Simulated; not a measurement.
# Molecular dynamics of Ti$_{4}$Cr$_{4}$Ag$_{3}$S$_{16}$, charge -1

Input file:

```yaml
accuracy: low
crystal:
  lattice:
    - [-2.430883, 3.48212, 5.440488]
    - [-2.430883, -3.48212, 5.440488]
    - [16.462229, 0.0, -5.440488]
  atoms:
    - { symbol: Ti, position: [0.79231185, 0.76464, 0.7795788] }
    - { symbol: Cr, position: [0.32959435, 0.29573593, 0.25718075], spin: 1.5 }
    - { symbol: Ag, position: [0.53092315, 0.54825558, 0.50655035] }
    - { symbol: S, position: [0.78713935, 0.84608138, 0.63931703] }
    - { symbol: S, position: [0.25761851, 0.20559688, 0.3825271] }
    - { symbol: S, position: [0.34916665, 0.34946072, 0.13889519] }
    - { symbol: S, position: [0.67052474, 0.709659, 0.86316089] }
    - { symbol: Ti, position: [0.26695688, 0.26005472, 0.77227927] }
    - { symbol: Cr, position: [0.80531928, 0.75564842, 0.25450998], spin: 1.5 }
    - { symbol: Ag, position: [0.01276045, -0.06705472, 0.49461388] }
    - { symbol: S, position: [0.3025077, 0.35855183, 0.65410724] }
    - { symbol: S, position: [0.6928156, 0.71750221, 0.35826622] }
    - { symbol: S, position: [0.83292788, 0.79506555, 0.13917955] }
    - { symbol: S, position: [0.1470919, 0.1880304, 0.851339] }
    - { symbol: Ti, position: [0.27245622, 0.79161956, 0.23714964] }
    - { symbol: Cr, position: [0.7078512, 0.26320792, 0.76412775], spin: 1.5 }
    - { symbol: S, position: [0.33230921, 0.892272, 0.14723379] }
    - { symbol: S, position: [0.70699217, 0.2171088, 0.88769877] }
    - { symbol: S, position: [0.78384087, 0.31925327, 0.64485752] }
    - { symbol: S, position: [0.23224566, 0.69127862, 0.36914305] }
    - { symbol: Ti, position: [0.79904252, 0.26682651, 0.24516456] }
    - { symbol: Cr, position: [0.19002222, 0.77557682, 0.73868643], spin: 1.5 }
    - { symbol: Ag, position: [0.58451038, -0.0254803, 0.0130028] }
    - { symbol: S, position: [0.84873563, 0.30540106, 0.13664928] }
    - { symbol: S, position: [0.21831461, 0.68266581, 0.86033857] }
    - { symbol: S, position: [0.29737091, 0.86024125, 0.65878955] }
    - { symbol: S, position: [0.74259535, 0.20838505, 0.36465514] }
magnetization:
  spin_polarized: true
total_charge: -1
basis:
  ecutwfc: 420.0
kpoints:
  mp_grid: { grid: [2, 2, 1] }
hamiltonian:
  xc: pbe
  dispersion: d3bj
scf:
  occupations: { method: fermi_dirac, width: 0.05 }
  lower_state_search: "off"
md:
  timestep: 2
  n_steps: 120
  ensemble: nvt_nose_hoover
  temperature: 1560.0
  initial_velocities: maxwell_boltzmann
  seed: 821680
  nose_hoover: { tau: 50.0, chain_length: 3 }
```

Run as:

```bash
$ dft run input.yaml --threads 4 --pin off --max-ram 10240MiB --backend cpu --events-out ev --progress --plain --runs-dir out
```

It goes on from the last frame of an earlier run, with new velocities.

Output, in part (warnings, step lines):

```
WARN: dispersion: an atom stands within reach of a switch of its C6 between two reference coordination numbers of its element: through that C6 alone, e_disp changes by 0.025 eV or more while the distances to its neighbours run over a stretch of 0.05 Å that contains this geometry (sites counted from …
md step     0: t =     0.00 fs  T =  1560.0 K  F+E_penalty+E_count = -60735.27218507 eV  E_kin = 5.242786 eV  conserved = -60730.02939951 eV  (32 SCF iters)
[... lines left out ...]
```

The steps, from the saved trajectory:

| time (fs) | T (K) | potential energy less start (eV) | conserved less start (meV/atom) |
| --- | --- | --- | --- |
| 0 | 1560 | 0.000 | 0.00 |
| 8 | 1665 | -0.357 | -0.03 |
| 16 | 1647 | -0.319 | -0.01 |
| 24 | 1559 | -0.058 | 0.06 |
| 32 | 1515 | 0.050 | 0.00 |
| 40 | 1448 | 0.240 | -0.05 |
| 48 | 1303 | 0.713 | 0.04 |
| 56 | 1220 | 1.012 | 0.07 |
| 64 | 1247 | 0.994 | -0.01 |
| 72 | 1291 | 0.997 | -0.03 |
| 80 | 1183 | 1.594 | 0.02 |
| 88 | 1074 | 2.279 | 0.14 |
| 96 | 1212 | 2.218 | 0.17 |
| 104 | 1589 | 1.447 | -0.06 |
| 112 | 1713 | 1.485 | -0.03 |
| 120 | 1675 | 1.922 | 0.12 |
| 128 | 1721 | 1.967 | 0.16 |
| 136 | 1878 | 1.573 | 0.10 |
| 144 | 2011 | 1.182 | 0.05 |
| 152 | 2000 | 1.178 | 0.07 |
| 160 | 1812 | 1.688 | 0.04 |
| 168 | 1626 | 2.160 | 0.19 |
| 176 | 1525 | 2.344 | 0.16 |
| 184 | 1661 | 1.734 | 0.04 |
| 192 | 1706 | 1.404 | -0.03 |
| 200 | 1663 | 1.350 | 0.02 |
| 208 | 1442 | 1.894 | 0.09 |
| 216 | 1409 | 1.835 | 0.09 |
| 224 | 1404 | 1.704 | 0.05 |
| 232 | 1381 | 1.658 | -0.05 |
| 240 | 1317 | 1.783 | 0.04 |

The run went to its last step. The conserved energy stayed within 0.21 meV per atom of its start (net change 0.042 meV per atom), so the integration is sound. A run of 0.24 ps of so small a system gives no equilibrium averages. No Hubbard correction was used and the magnetic state wasn't searched. Limits of this set-up: coarse k mesh, a small cell, in which the defect meets its images, low accuracy level, charged cell in a uniform background, uncorrected.

Mean squared displacements from the first frame to the last, about the centre of mass: Ti 0.81 Å², Cr 0.77 Å², Ag 1.23 Å², S 0.60 Å².

Last frame:

```xyz
27
Lattice="-2.4309 3.4821 5.4405 -2.4309 -3.4821 5.4405 16.4622 0.0000 -5.4405" Properties=species:S:1:pos:R:3
Ti 8.960 -0.054 4.720
Cr 2.639 0.487 1.036
Ag 5.533 0.637 3.215
S 6.296 -0.278 5.874
S 5.245 0.090 -0.522
S 0.817 0.148 2.343
S 10.787 -0.445 2.876
Ti 10.847 -0.051 -0.862
Cr 0.899 0.372 6.276
Ag 7.940 0.177 -1.593
S 8.806 -0.159 0.691
S 2.811 0.185 4.759
S -1.490 0.001 7.428
S 13.075 -0.108 -2.069
Ti 2.011 -1.594 3.413
Cr 10.006 1.583 1.911
S 0.000 -1.427 4.928
S 12.237 1.535 0.274
S 7.821 1.591 3.200
S 4.295 -1.484 2.633
Ti 1.776 2.076 3.729
Cr 9.512 -2.194 1.704
Ag -1.217 1.083 2.886
S -0.017 2.026 5.085
S 12.349 -2.099 0.552
S 7.692 -1.599 3.183
S 3.921 1.975 2.175
```

Time of the run: 29 min on 4 threads of Intel(R) Xeon(R) Platinum 8259CL CPU @ 2.50GHz (Skylake/Cascade Lake), with other jobs on the host, peak memory 2.3 GiB.
